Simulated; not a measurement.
Program: an electronic-structure code.

The input (input.yaml):

```yaml
crystal:
  lattice:
    - [5.7982, 0.0, 0.0]
    - [-2.8991, 5.021388, 0.0]
    - [0.0, 0.0, 15.251]
  atoms:
    - { symbol: W, position: [0.0, 0.0, 0.0655695] }
    - { symbol: C, position: [0.33332958, 0.16666965, 0.15126663] }
    - { symbol: W, position: [0.00771949, 0.00385679, 0.2499851] }
    - { symbol: C, position: [0.33333528, 0.16666342, 0.3278439] }
    - { symbol: W, position: [0.0, 0.5, 0.0655695] }
    - { symbol: C, position: [0.3312376, 0.66561944, 0.15369707] }
    - { symbol: W, position: [2.05e-06, 0.4999919, 0.25352411] }
    - { symbol: C, position: [0.333039, 0.66650955, 0.33803362] }
    - { symbol: W, position: [0.5, 0.0, 0.0655695] }
    - { symbol: C, position: [0.83438278, 0.16876509, 0.15369872] }
    - { symbol: W, position: [0.49613526, 0.0038601, 0.24998594] }
    - { symbol: C, position: [0.83348774, 0.16695838, 0.33803693] }
    - { symbol: W, position: [0.5, 0.5, 0.0655695] }
    - { symbol: C, position: [0.83438633, 0.66561346, 0.15369871] }
    - { symbol: W, position: [0.4961384, 0.49227628, 0.24998578] }
    - { symbol: C, position: [0.83348097, 0.66651713, 0.3380372] }
    - { symbol: W, position: [0.66666115, 0.83332579, 0.39881467] }
basis:
  ecutwfc: 420.0
kpoints:
  mp_grid: { grid: [4, 4, 1] }
hamiltonian:
  xc: pbe
  dispersion: d3bj
  pseudopotentials: { kind: paw, paw: { folder: soft_1 } }
scf:
  occupations: { method: fermi_dirac, width: 0.15 }
  lower_state_search: "off"
  max_iter: 73
neb:
  images: 7
  f_tol: 0.05
  initial_path: idpp
  max_iterations: 8
  optimiser: fire
  constraints: [{ sites: [0, 4, 8, 12] }]
  final_atoms:
    - { symbol: W, position: [0.66666117, 1.33332584, 0.39881467] }
    - { symbol: C, position: [0.83348776, 0.66695843, 0.33803693] }
    - { symbol: W, position: [0.49613528, 0.50386015, 0.24998594] }
    - { symbol: C, position: [0.8343828, 0.66876514, 0.15369872] }
    - { symbol: W, position: [0.5, 0.5, 0.0655695] }
    - { symbol: C, position: [0.83348099, 0.16651718, 0.3380372] }
    - { symbol: W, position: [0.49613842, -0.00772367, 0.24998578] }
    - { symbol: C, position: [0.83438635, 0.16561351, 0.15369871] }
    - { symbol: W, position: [0.5, 0.0, 0.0655695] }
    - { symbol: C, position: [0.3333353, 0.66666347, 0.3278439] }
    - { symbol: W, position: [0.00771951, 0.50385684, 0.2499851] }
    - { symbol: C, position: [0.3333296, 0.6666697, 0.15126663] }
    - { symbol: W, position: [0.0, 0.5, 0.0655695] }
    - { symbol: C, position: [0.33303902, 0.1665096, 0.33803362] }
    - { symbol: W, position: [2.07e-06, -8.05e-06, 0.25352411] }
    - { symbol: C, position: [0.33123762, 0.16561949, 0.15369707] }
    - { symbol: W, position: [0.0, 0.0, 0.0655695] }
  order_check: true
```

Command:

```bash
$ dft run input.yaml --threads 4 --pin off --max-ram 10240MiB --backend cpu --events-out ev --progress --plain --runs-dir out
```

Question: What happens when this is run?

Answer: The input was rejected before any iteration.

```
Error: 5 input errors — fix all and re-run
  1. invalid value for `neb.final_atoms`: atom 0 component x is constrained but differs between the endpoints (Δ = -1.015e-5 Å) — what is held must be identical in both
  2. invalid value for `neb.final_atoms`: atom 0 component y is constrained but differs between the endpoints (Δ = 6.695e0 Å) — what is held must be identical in both
  3. invalid value for `neb.final_atoms`: atom 0 component z is constrained but differs between the endpoints (Δ = 5.082e0 Å) — what is held must be identical in both
  4. invalid value for `neb.final_atoms`: atom 4 component x is constrained but differs between the endpoints (Δ = 2.899e0 Å) — what is held must be identical in both
  5. invalid value for `neb.final_atoms`: atom 12 component x is constrained but differs between the endpoints (Δ = -2.899e0 Å) — what is held must be identical in both
```

The PBE-D3(BJ) path search behind this (17 atoms in its input) lasted 0.02 s of wall time on 4 threads of Arm Neoverse V1. The host was shared, so the time is rough. The program was a development build.
